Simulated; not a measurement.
# InPt: candidate structures

2 trial structures of InPt are relaxed, then compared.

Method: DFT PBE, scalar-relativistic, plane waves, PAW.

## Step 1: The system as given

It takes space group R-3m (No. 166, trigonal). Conventional cell: a = 3.165 Å, b = 3.165 Å, c = 12.986 Å, α = 90.00°, β = 90.00°, γ = 120.00°. In (site symmetry -3m) has 6 Pt at 2.83 Å and 6 In at 3.16 Å as nearest neighbours. Pt (site symmetry -3m) has 6 In at 2.83 Å and 6 Pt at 3.16 Å as nearest neighbours.

As a file:

```cif
data_structure
_symmetry_space_group_name_H-M 'R-3m:H'
_symmetry_Int_Tables_number 166
_cell_length_a 3.1649
_cell_length_b 3.1649
_cell_length_c 12.9859
_cell_angle_alpha 90.000
_cell_angle_beta 90.000
_cell_angle_gamma 120.000
_cell_volume 112.65
loop_
_atom_site_label
_atom_site_type_symbol
_atom_site_symmetry_multiplicity
_atom_site_Wyckoff_symbol
_atom_site_fract_x
_atom_site_fract_y
_atom_site_fract_z
_atom_site_occupancy
In1 In 3 b 0.66667 0.33333 0.83333 1
Pt1 Pt 3 a 0.00000 0.00000 0.00000 1
```

This is candidate A: structure listed in a database for this formula (R-3m, No. 166).

## Step 2: Quick check of gap, pressure and forces (candidate A)

Input file input.yaml:

```yaml
crystal:
  lattice:
    - [1.5824430615, 0.9136239275, 4.3286344515]
    - [-1.5824430615, 0.9136239275, 4.3286344515]
    - [0.0, -1.8272478551, 4.3286344515]
  atoms:
    - { symbol: In, position: [0.5, 0.5, 0.5] }
    - { symbol: Pt, position: [0.0, 0.0, 0.0] }
basis:
  ecutwfc: 420
kpoints:
  mp_grid: { grid: [6, 6, 6] }
hamiltonian:
  xc: pbe
scf:
  occupations: { method: gaussian, width: 0.1 }
  lower_state_search: "off"
output:
  forces: true
  stress: true
  eigenvalues: true
```

Command:

```
dft run input.yaml --threads 1 --pin off --max-ram 2560MiB --backend cpu --events-out ev --progress --plain --runs-dir out
```

Standard output, cut to the lines that bear on the results:

```text
Warning: RAYON_NUM_THREADS=1 ignored (pool sized by the plan → 1); use --threads N
[...]
Pseudopotentials: kind: paw
Pseudopotential: In, paw, valence charge 13, recommended cutoff 420 eV (normal), In.paw
Pseudopotential: Pt, paw, valence charge 18, recommended cutoff 420 eV (normal), Pt.paw
Functional definition: PBE
[...]
Crystal: 2 atoms, lattice volume = 37.549 Å³
Basis set: ecut = 420 eV, 717 PW (Γ), FFT grids on a1−a3, a2−a3, a3, exchange–correlation on 48×48×64 points (8 copies of the dense FFT grid, shifted against one another)
Bands: 20, of which v1, the nominal top of the filled ones, is band 16 counted from 1 (15 counted from 0)
Symmetry: 12 space group operations
[...]
SCF converged after 6 iterations
Free energy (F): -18121.324169 eV
[...]
E sigma→0 (E₀):  -18121.321603 eV
Entropy (-TS):   -0.005131 eV (-2.566 meV/atom)
Fermi energy:    16.776264 eV
[...]
--- Forces (eV/Å), atoms counted from 1 ---
  atom   1  In     0.00000000     0.00000000     0.00000000
  atom   2  Pt    -0.00000000     0.00000000    -0.00000000
[...]
--- Stress (GPa, compression-positive) ---
        0.491684       0.000000       0.000000
        0.000000       0.491684       0.000000
        0.000000       0.000000      -1.199151
  P = ⅓ Tr σ = -0.0719 GPa (-0.719 kbar)
--- Band table (eV; the first three rows and the last of 32) ---
  k-point 0: bands = ["-81.4305", "-35.8205", "-35.5794", "-35.5794", "1.8642", "1.8950", "1.8950", "2.2037", "2.2037", "6.2256", "12.1041", "13.8612", "13.8612", "14.6676", "14.6676", "15.4057", "19.6748", "27.0453", "27.0453", "27.9438"]
[...]
```

Run time: 1.1 s. Hardware: 1 thread of AMD EPYC 7B13 (Zen 3), shared host; peak memory 0.35 GiB.

From the probe: pressure -0.1 GPa, largest force 0.00 eV/Å, gap on this mesh none (metal). By this gap the next run takes a mesh of 24×24×24.

## Step 3: Full relaxation (candidate A)

input.yaml: that of step 2 with these lines changed.

```diff
@@ -11,3 +11,3 @@
 kpoints:
-  mp_grid: { grid: [6, 6, 6] }
+  mp_grid: { grid: [24, 24, 24] }
 hamiltonian:
@@ -16,3 +16,2 @@
   occupations: { method: gaussian, width: 0.1 }
-  lower_state_search: "off"
 output:
@@ -21 +20,6 @@
   eigenvalues: true
+relax:
+  adjacent_minimum: "off"
+  f_tol: 0.01
+  max_steps: 80
+  cell: { stress_tol: 0.05 }
```

Command:

```
dft run input.yaml --threads 1 --pin off --max-ram 2560MiB --backend cpu --events-out ev --progress --plain --runs-dir out
```

Standard output:

```text
Warning: RAYON_NUM_THREADS=1 ignored (pool sized by the plan → 1); use --threads N
basis.fft_grid_basis auto: the FFT boxes are laid along the combinations [[1, 0, -1], [0, 1, -1], [0, 0, 1]] of the cell's own vectors, 3.165, 3.165 and 4.699 Å long. The dense box has 24×24×32 points. Along the cell's own vectors, as sized, it would have 32×32×32, 1.78 times as many. Of the 12 symmetry operations that the crystal satisfies within crystal.symmetry.tolerance (time reversal apart; of a slab, those that keep its plane) the dense box along the cell's own vectors carries 12, and the one as laid loses 8 of those. basis.fft_grid_basis: typed keeps the cell's own vectors: state it where this run's energies or levels are differenced outside the engine with another run's, or held beside a run that keeps those vectors.
Engine: dft, x86_64-unknown-linux-gnu
[... 4 set-up lines as earlier in the session ...]
  parameter kappa = 0.804
  parameter beta = 0.06672455060314922
  exchange = pbe_x(kappa = kappa, mu = beta*pi^2/3)
  correlation = pbe_c(beta = beta)
Crystal: 2 atoms, lattice volume = 37.549 Å³
Basis set: ecut = 420 eV, 717 PW (Γ), FFT grids on a1−a3, a2−a3, a3, exchange–correlation on 48×48×64 points (8 copies of the dense FFT grid, shifted against one another)
Bands: 20, of which v1, the nominal top of the filled ones, is band 16 counted from 1 (15 counted from 0)
[... 1 set-up line as earlier in the session ...]
Space group: R-3m (ITA 166), of the structure as read, at distance tolerance 3.3e-5 Å
k-points: 1313 of 13824
Non-local potential: In, projectors of the file, l = 0: 2, l = 1: 2, l = 2: 2, l = 3: 2
Non-local potential: Pt, projectors of the file, l = 0: 3, l = 1: 2, l = 2: 2, l = 3: 1
PAW form: soft (Blöchl's): semilocal exchange-correlation on the pseudo side does not see the compensation charge
PAW one-centre angular grid: In, 590 points (default); XC on 64 Gauss nodes
PAW one-centre angular grid: Pt, 590 points (default); XC on 64 Gauss nodes
Initial density: superposition of atomic densities (neutral atoms: chi_scale 0, normalization atom), corrected by the library's trained network
Initial wavefunctions: pseudopotential atomic-orbital guess
Functional: x = pbe(κ = 0.804, μ = 0.2195149727645171), c = pbe(β = 0.06672455060314922)
SCF iter   1: F=—  HF=-18121.369803 eV  |F-HF|=—  |Δ(HF+E_count)|=         —  Δρ=3.96e-3  dr2=1.44e-2  ethr=1.77e-3  ⟨swp⟩=5.8  Hψ=113776  notcnv=0
preconditioner: auto → Kerker (q_TF=auto, 2.643 Å⁻¹)  [metal: Δε(μ)=0.012 eV  Ē_g=14.069 eV  σ=0.100 eV  W_gap=0.06  n_scr=14 (ndim 8)  ℏωp=29.1 eV  f_vac=0.000  D(μ)=0.60/eV (n_scr^D=2)]
SCF iter   2: F=—  HF=-18121.368372 eV  |F-HF|=—  |Δ(HF+E_count)|=   1.43e-3  Δρ=1.99e-3  dr2=3.60e-3  ethr=4.64e-5  ⟨swp⟩=1.7  Hψ=39126  notcnv=0
SCF iter   3: F=—  HF=-18121.367652 eV  |F-HF|=—  |Δ(HF+E_count)|=   7.21e-4  Δρ=8.21e-4  dr2=7.27e-4  ethr=1.16e-5  ⟨swp⟩=1.0  Hψ=25961  notcnv=0
SCF iter   4: F=—  HF=-18121.367435 eV  |F-HF|=—  |Δ(HF+E_count)|=   2.16e-4  Δρ=2.16e-4  dr2=1.86e-5  ethr=2.35e-6  ⟨swp⟩=2.2  Hψ=31934  notcnv=0
SCF iter   5: F=—  HF=-18121.367432 eV  |F-HF|=—  |Δ(HF+E_count)|=   2.93e-6  Δρ=5.93e-5  dr2=1.26e-6  ethr=6.00e-8  ⟨swp⟩=2.3  Hψ=38840  notcnv=0
SCF iter   6: F=—  HF=-18121.367432 eV  |F-HF|=—  |Δ(HF+E_count)|=   5.10e-8  Δρ=1.66e-5  dr2=1.02e-7  ethr=4.08e-9  ⟨swp⟩=2.1  Hψ=34706  notcnv=0
SCF iter   7: F=-18121.367432 eV  HF=-18121.367432 eV  |F-HF|=2.75e-9  |Δ(HF+E_count)|=   8.61e-9  Δρ=3.54e-6  dr2=5.95e-9  ethr=3.23e-10  ⟨swp⟩=5.4  Hψ=94397  notcnv=0
SCF 1 converged in 7 iterations: F = -18121.367432 eV  dr2 = 5.95e-9
relax step   1: F+E_penalty+E_count = -18121.36743209 eV  Δ(F+E_penalty+E_count) = +0.000e0 eV  max|allowed force component| = 1.683e-29 eV/Å  Δτ_max = 0.0000 Å  P = -0.288 GPa  Ω = 37.549 Å³  (7 SCF iters, dr2 threshold 1.00e-7 eV, accepted)
Crystal: 2 atoms, lattice volume = 37.302 Å³
Initial density: handed on by an earlier stage of this run
Initial wavefunctions: those handed on with the density
iter 1 solved again at ethr=9.88e-7 eV; its pass at ethr=3.10e-3 eV (dr2=3.06e-4 eV) is discarded
SCF iter   1: F=—  HF=-18121.367404 eV  |F-HF|=—  |Δ(HF+E_count)|=         —  Δρ=6.80e-4  dr2=3.20e-4  ethr=9.88e-7  ⟨swp⟩=2.2  Hψ=138367  notcnv=0
preconditioner: auto → Kerker (q_TF=auto, 2.645 Å⁻¹)  [metal: Δε(μ)=0.005 eV  Ē_g=14.097 eV  σ=0.100 eV  W_gap=0.03  n_scr=14 (ndim 8)  ℏωp=29.2 eV  f_vac=0.000  D(μ)=0.59/eV (n_scr^D=2)]
SCF iter   2: F=—  HF=-18121.367350 eV  |F-HF|=—  |Δ(HF+E_count)|=   5.36e-5  Δρ=2.23e-4  dr2=2.77e-5  ethr=9.88e-7  ⟨swp⟩=1.8  Hψ=29517  notcnv=0
SCF iter   3: F=—  HF=-18121.367343 eV  |F-HF|=—  |Δ(HF+E_count)|=   7.21e-6  Δρ=1.03e-4  dr2=5.04e-6  ethr=8.95e-8  ⟨swp⟩=1.0  Hψ=26263  notcnv=0
SCF iter   4: F=—  HF=-18121.367342 eV  |F-HF|=—  |Δ(HF+E_count)|=   9.31e-7  Δρ=1.65e-5  dr2=2.18e-7  ethr=1.63e-8  ⟨swp⟩=2.0  Hψ=36442  notcnv=0
SCF iter   5: F=-18121.367342 eV  HF=-18121.367342 eV  |F-HF|=3.25e-8  |Δ(HF+E_count)|=   6.37e-8  Δρ=9.57e-6  dr2=3.94e-8  ethr=6.45e-10  ⟨swp⟩=4.8  Hψ=95658  notcnv=0
SCF 2 converged in 5 iterations: F = -18121.367342 eV  dr2 = 3.94e-8
relax step   2: F+E_penalty+E_count = -18121.36734173 eV  Δ(F+E_penalty+E_count) = +9.036e-5 eV  max|allowed force component| = 7.573e-29 eV/Å  Δτ_max = 0.0000 Å  P = +0.560 GPa  Ω = 37.302 Å³  energy of the carried Pulay correction = +1.132e-4 eV  (5 SCF iters, dr2 threshold 2.00e-7 eV, rejected (line search))
Crystal: 2 atoms, lattice volume = 37.466 Å³
iter 1 solved again at ethr=4.12e-7 eV; its pass at ethr=3.10e-3 eV (dr2=1.28e-4 eV) is discarded
SCF iter   1: F=—  HF=-18121.367573 eV  |F-HF|=—  |Δ(HF+E_count)|=         —  Δρ=4.51e-4  dr2=1.41e-4  ethr=4.12e-7  ⟨swp⟩=2.2  Hψ=136836  notcnv=0
preconditioner: auto → Kerker (q_TF=auto, 2.643 Å⁻¹)  [metal: Δε(μ)=0.011 eV  Ē_g=14.065 eV  σ=0.100 eV  W_gap=0.06  n_scr=14 (ndim 8)  ℏωp=29.1 eV  f_vac=0.000  D(μ)=0.60/eV (n_scr^D=2)]
SCF iter   2: F=—  HF=-18121.367552 eV  |F-HF|=—  |Δ(HF+E_count)|=   2.06e-5  Δρ=1.50e-4  dr2=1.23e-5  ethr=4.12e-7  ⟨swp⟩=2.0  Hψ=30022  notcnv=0
SCF iter   3: F=—  HF=-18121.367545 eV  |F-HF|=—  |Δ(HF+E_count)|=   7.65e-6  Δρ=6.91e-5  dr2=2.21e-6  ethr=3.97e-8  ⟨swp⟩=1.0  Hψ=26261  notcnv=0
SCF iter   4: F=—  HF=-18121.367545 eV  |F-HF|=—  |Δ(HF+E_count)|=   5.41e-7  Δρ=1.06e-5  dr2=9.11e-8  ethr=7.13e-9  ⟨swp⟩=2.0  Hψ=36628  notcnv=0
SCF iter   5: F=—  HF=-18121.367545 eV  |F-HF|=—  |Δ(HF+E_count)|=   2.63e-8  Δρ=6.07e-6  dr2=1.59e-8  ethr=2.94e-10  ⟨swp⟩=2.0  Hψ=34313  notcnv=0
SCF iter   6: F=—  HF=-18121.367545 eV  |F-HF|=—  |Δ(HF+E_count)|=   2.71e-9  Δρ=1.26e-6  dr2=6.79e-10  ethr=5.13e-11  ⟨swp⟩=2.7  Hψ=43888  notcnv=0
SCF iter   7: F=—  HF=-18121.367545 eV  |F-HF|=—  |Δ(HF+E_count)|=  3.64e-11  Δρ=3.88e-7  dr2=6.47e-11  ethr=2.19e-12  ⟨swp⟩=2.1  Hψ=38267  notcnv=0
SCF iter   8: F=-18121.367545 eV  HF=-18121.367545 eV  |F-HF|=0.00e0  |Δ(HF+E_count)|=  1.09e-11  Δρ=5.69e-8  dr2=8.61e-13  ethr=1.00e-12  ⟨swp⟩=5.5  Hψ=103549  notcnv=0
SCF 3 converged in 8 iterations: F = -18121.367545 eV  dr2 = 8.61e-13
relax step   3: F+E_penalty+E_count = -18121.36754533 eV  Δ(F+E_penalty+E_count) = -1.132e-4 eV  max|allowed force component| = 1.020e-28 eV/Å  Δτ_max = 0.0000 Å  P = -0.003 GPa  Ω = 37.466 Å³  energy of the carried Pulay correction = +3.814e-5 eV  (8 SCF iters, accepted)
Initial wavefunctions: pseudopotential atomic-orbital guess (no wavefunctions were taken with the density)
iter 1 solved again at ethr=1.27e-8 eV; its pass at ethr=3.10e-3 eV (dr2=3.95e-6 eV) is discarded
SCF iter   1: F=—  HF=-18121.367507 eV  |F-HF|=—  |Δ(HF+E_count)|=         —  Δρ=5.64e-6  dr2=2.45e-9  ethr=1.27e-8  ⟨swp⟩=4.2  Hψ=199529  notcnv=0
SCF iter   2: F=—  HF=-18121.367506 eV  |F-HF|=—  |Δ(HF+E_count)|=   2.97e-7  Δρ=2.74e-6  dr2=4.74e-10  ethr=7.90e-12  ⟨swp⟩=2.4  Hψ=47606  notcnv=0
SCF iter   3: F=—  HF=-18121.367506 eV  |F-HF|=—  |Δ(HF+E_count)|=  2.73e-10  Δρ=6.82e-7  dr2=6.69e-11  ethr=1.53e-12  ⟨swp⟩=2.4  Hψ=42772  notcnv=0
SCF iter   4: F=-18121.367506 eV  HF=-18121.367506 eV  |F-HF|=0.00e0  |Δ(HF+E_count)|=  1.46e-11  Δρ=1.67e-7  dr2=4.79e-12  ethr=1.00e-12  ⟨swp⟩=5.5  Hψ=106024  notcnv=0
SCF 4 converged in 4 iterations: F = -18121.367506 eV  dr2 = 4.79e-12
relax step   4: F+E_penalty+E_count = -18121.36750635 eV  Δ(F+E_penalty+E_count) = +3.898e-5 eV  max|allowed force component| = 6.732e-29 eV/Å  Δτ_max = 0.0000 Å  P = -0.002 GPa  Ω = 37.466 Å³  stress off target by 6.98e-3 GPa  SCF on the basis re-selected at this cell (its energy is not comparable with the rows above)  (4 SCF iters)
basis re-selected at this cell: Δ(F+E_penalty+E_count) = +3.898e-5 eV, ΔP = +0.001 GPa vs the last step (what re-selecting the basis moved, of the pressure what is left beyond the Pulay correction that the steps carried, after the strain that the cell walked since its last selection, with what the two solves' SCF thresholds leave and, on support functions, any second-order correction that the steps lacked; it is no measure of the basis error at this ecutwfc). This SCF's stress stands 6.98e-3 GPa from its target on what of the cell is left free (relax.cell.stress_tol is 5.00e-2 GPa) and its largest allowed force component is 6.73e-29 eV/Å (relax.f_tol is 1.00e-2 eV/Å): within both
SCF converged after 4 iterations
Free energy (F): -18121.367506 eV
Harris-Foulkes:  -18121.367506 eV  (|F-HF|=0.00e0)
Internal energy: -18121.364499 eV  (E = F + TS)
E sigma→0 (E₀):  -18121.366003 eV
Entropy (-TS):   -0.003007 eV (-1.504 meV/atom)
Fermi energy:    16.749714 eV
--- Per-component energies (eV) ---
  E_band       = -184.502497
  E_kinetic    = 882.393176
  E_local      = -2734.472878  (includes V_loc(G=0)·N_el)
  E_nonlocal   = 567.958031
  E_hartree    = 1047.626745
  E_xc         = -477.298633
  E_vxc        = -402.502369  (∫ρ·V_xc dr)
  E_paw        = -13609.869962  (= ΣΔE_a)
  E_vpaw       = -593.132241  (= ΣTr[D̂ρ^β])
  E_aug_tail   = 0.000229  (compensation charges beyond the density's cutoff)
  E_ewald      = -3797.701207
  E_smearing   = -0.003007  (= −TS)
  E_closure    = 0.000000  (closes the sum)
  Σ components = -18121.367506   (vs F -18121.367506, Δ=0.00e0)
--- Forces (eV/Å), atoms counted from 1 ---
  atom   1  In    -0.00000000     0.00000000    -0.00000000
  atom   2  Pt    -0.00000000     0.00000000     0.00000000
  max |Σ_I F_I| component: 1.35e-28 eV/Å
--- Stress (GPa, compression-positive) ---
       -0.000243      -0.000000       0.000000
       -0.000000      -0.000243       0.000000
        0.000000       0.000000      -0.006984
  P = ⅓ Tr σ = -0.0025 GPa (-0.025 kbar)
--- Band table (eV; the first three rows and the last of 1313) ---
  k-point 0: bands = ["-81.3851", "-35.7745", "-35.5346", "-35.5346", "1.9078", "1.9379", "1.9379", "2.2496", "2.2496", "6.2558", "12.1379", "13.8998", "13.8998", "14.7168", "14.7168", "15.4492", "19.7373", "27.1137", "27.1137", "27.9916"]
  k-point 1: bands = ["-81.3850", "-35.7743", "-35.5360", "-35.5350", "1.9132", "1.9364", "1.9454", "2.2450", "2.2491", "6.2971", "12.1634", "13.8725", "13.9257", "14.5138", "14.7025", "15.6841", "19.7549", "26.7982", "27.0579", "27.9493"]
  k-point 2: bands = ["-81.3849", "-35.7739", "-35.5400", "-35.5360", "1.9170", "1.9439", "1.9674", "2.2316", "2.2475", "6.4210", "12.2371", "13.7877", "14.0024", "14.1816", "14.6608", "16.1133", "19.8139", "25.9577", "26.9019", "27.8892"]
  k-point 1312: bands = ["-81.3850", "-35.7757", "-35.5348", "-35.5348", "1.9456", "1.9544", "1.9544", "2.2829", "2.2829", "8.1913", "9.3911", "13.1393", "13.7309", "13.7309", "14.5486", "14.5486", "27.6480", "28.3189", "28.9477", "28.9477"]
--- Relaxed structure (3 steps of the walk, 2 accepted, 1 SCFs on fresh bases) ---
  F+E_penalty+E_count = -18121.36750635 eV   max|allowed force component| = 6.732e-29 eV/Å   (the final SCF, on the basis selected at the relaxed cell)
  cell:  # Å, volume = 37.4659 Å³
    - [1.5812399108099342, 0.9129292881428398, 4.325633781047436]
    - [-1.5812399108099342, 0.9129292881428398, 4.325633781047436]
    - [-7.779926829371887e-36, -1.8258585763356454, 4.325633781036891]
  atoms:
    - { symbol: In, position: [0.49999999999999994, 0.49999999999999994, 0.49999999999999994] }
    - { symbol: Pt, position: [-8.354421228155864e-39, 7.088132957915724e-38, -1.0597689199823602e-37] }
```

Run time: 2.3 min. Hardware: 1 thread of AMD EPYC 7B13 (Zen 3), shared host; peak memory 1.1 GiB.

Relaxation path:

| step | energy from step 1 (eV/cell) | largest force component (eV/Å) | pressure (GPa) | volume (Å³) |
| --- | --- | --- | --- | --- |
| 1 | 0.0000 | 0.0000 | -0.29 | 37.55 |
| 2 | 0.0001 | 0.0000 | 0.56 | 37.30 |
| 3 | -0.0001 | 0.0000 | 0.00 | 37.47 |
| 4 | -0.0001 | 0.0000 | 0.00 | 37.47 |

Step 1 is the start. Step 4 repeats the geometry before it on a plane-wave basis chosen anew for that cell, so its energy need not be comparable with the rows above. Step 2 was tried and not accepted.

Lengths and angles in the start's conventional setting:

|  | before | after | change |
| --- | --- | --- | --- |
| a (Å) | 3.165 | 3.162 | -0.1 % |
| b (Å) | 3.165 | 3.162 | -0.1 % |
| c (Å) | 12.986 | 12.977 | -0.1 % |
| volume (Å³/atom) | 18.77 | 18.73 | -0.2 % |
| shortest distance (Å) | 2.833 | 2.830 | -0.1 % |
| space group (0.01 Å) | R-3m | R-3m | same |

The run keeps the 12 symmetry operations of the start, so it could not have lowered the symmetry.

## Step 4: Changing settings: mp_grid.shift [0.5, 0.5, 0.5], accuracy high, ecutwfc left out

Input file input.yaml:

```yaml
crystal:
  lattice:
    - [1.5812399108, 0.9129292881, 4.325633781]
    - [-1.5812399108, 0.9129292881, 4.325633781]
    - [0.0, -1.8258585763, 4.325633781]
  atoms:
    - { symbol: In, position: [0.5, 0.5, 0.5] }
    - { symbol: Pt, position: [0.0, 0.0, 0.0] }
kpoints:
  mp_grid: { grid: [24, 24, 24], shift: [0.5, 0.5, 0.5] }
hamiltonian:
  xc: pbe
scf:
  occupations: { method: gaussian, width: 0.1 }
output:
  forces: true
  eigenvalues: true
  stress: true
accuracy: high
```

Command:

```
dft run input.yaml --threads 1 --pin off --max-ram 2560MiB --backend cpu --events-out ev --progress --plain --runs-dir out
```

Standard output, cut to the lines that bear on the results:

```text
Warning: RAYON_NUM_THREADS=1 ignored (pool sized by the plan → 1); use --threads N
[...]
[... 4 set-up lines as earlier in the session ...]
[...]
Crystal: 2 atoms, lattice volume = 37.466 Å³
[...]
--- Stress (GPa, compression-positive) ---
        0.002643      -0.000000       0.000000
       -0.000000       0.002643      -0.000000
        0.000000      -0.000000       0.004837
  P = ⅓ Tr σ = 0.0034 GPa (0.034 kbar)
--- Band table (eV; the first three rows and the last of 1300) ---
  k-point 0: bands = ["-81.3849", "-35.7745", "-35.5344", "-35.5344", "1.9079", "1.9379", "1.9379", "2.2497", "2.2497", "6.2601", "12.1331", "13.8995", "13.8995", "14.7161", "14.7161", "15.4225", "19.7738", "27.1195", "27.1195", "27.9964"]
[...]
```

Run time: 38 s. Hardware: 1 thread of AMD EPYC 7B13 (Zen 3), shared host; peak memory 1 GiB.

| run | ending | energy change | pressure (GPa) | gap (eV) | force (eV/Å) | cycles | time |
| --- | --- | --- | --- | --- | --- | --- | --- |
| step 3 | converged | 0 | 0.0 | 0.00 | 0.00 | - | 2.3 min |
| variant | converged | +0.1 meV/atom | 0.0 | 0.00 | 0.00 | 9 | 38 s |

Changing the k-point mesh and accuracy level leaves the energy as it was (+0.1 meV/atom).

## Step 5: Candidate B: NaTl (B32) type (Fd-3m, No. 227)

It takes space group Fd-3m (No. 227, cubic). Conventional cell: a = 6.797 Å, b = 6.797 Å, c = 6.797 Å, α = 90.00°, β = 90.00°, γ = 90.00°. Around In (site symmetry -43m) lie 4 In at 2.94 Å and 4 Pt at 2.94 Å. Pt (site symmetry -43m) is surrounded by 4 In at 2.94 Å and 4 Pt at 2.94 Å.

```
CELL_PARAMETERS angstrom
0.00000 3.39859 3.39859
3.39859 0.00000 3.39859
3.39859 3.39859 0.00000
ATOMIC_POSITIONS crystal
In 0.50000 0.50000 0.50000
In 0.75000 0.75000 0.75000
Pt 0.00000 0.00000 0.00000
Pt 0.25000 0.25000 0.25000
```

## Step 6: A first look at the start (candidate B)

Input file input.yaml:

```yaml
crystal:
  lattice:
    - [0.0, 3.3985915168, 3.3985915168]
    - [3.3985915168, 0.0, 3.3985915168]
    - [3.3985915168, 3.3985915168, 0.0]
  atoms:
    - { symbol: In, position: [0.5, 0.5, 0.5] }
    - { symbol: In, position: [0.75, 0.75, 0.75] }
    - { symbol: Pt, position: [0.0, 0.0, 0.0] }
    - { symbol: Pt, position: [0.25, 0.25, 0.25] }
basis:
  ecutwfc: 420
kpoints:
  mp_grid: { grid: [6, 6, 6] }
hamiltonian:
  xc: pbe
scf:
  occupations: { method: gaussian, width: 0.1 }
  lower_state_search: "off"
output:
  forces: true
  stress: true
  eigenvalues: true
```

Command:

```
dft run input.yaml --threads 1 --pin off --max-ram 2560MiB --backend cpu --events-out ev --progress --plain --runs-dir out
```

Standard output, cut to the lines that bear on the results:

```text
Warning: RAYON_NUM_THREADS=1 ignored (pool sized by the plan → 1); use --threads N
[...]
[... 4 set-up lines as earlier in the session ...]
[...]
Crystal: 4 atoms, lattice volume = 78.510 Å³
[...]
--- Forces (eV/Å), atoms counted from 1 ---
  atom   1  In    -0.00000000     0.00000000    -0.00000000
  atom   2  In    -0.00000000    -0.00000000     0.00000000
  atom   3  Pt    -0.00000000     0.00000000    -0.00000000
  atom   4  Pt     0.00000000     0.00000000     0.00000000
[...]
--- Stress (GPa, compression-positive) ---
       -6.639188       0.000000      -0.000000
        0.000000      -6.639188      -0.000000
       -0.000000      -0.000000      -6.639188
  P = ⅓ Tr σ = -6.6392 GPa (-66.392 kbar)
--- Band table (eV; the first three rows and the last of 16) ---
[...]
```

Wall time 1.9 s (1 thread of AMD EPYC 7B13 (Zen 3), shared host); peak memory 0.41 GiB.

From the probe: pressure -6.6 GPa, largest force 0.00 eV/Å, gap on this mesh none (metal). Stress or forces are large, so a loose relaxation on a coarse mesh comes first.

[end of part 1 of 3]
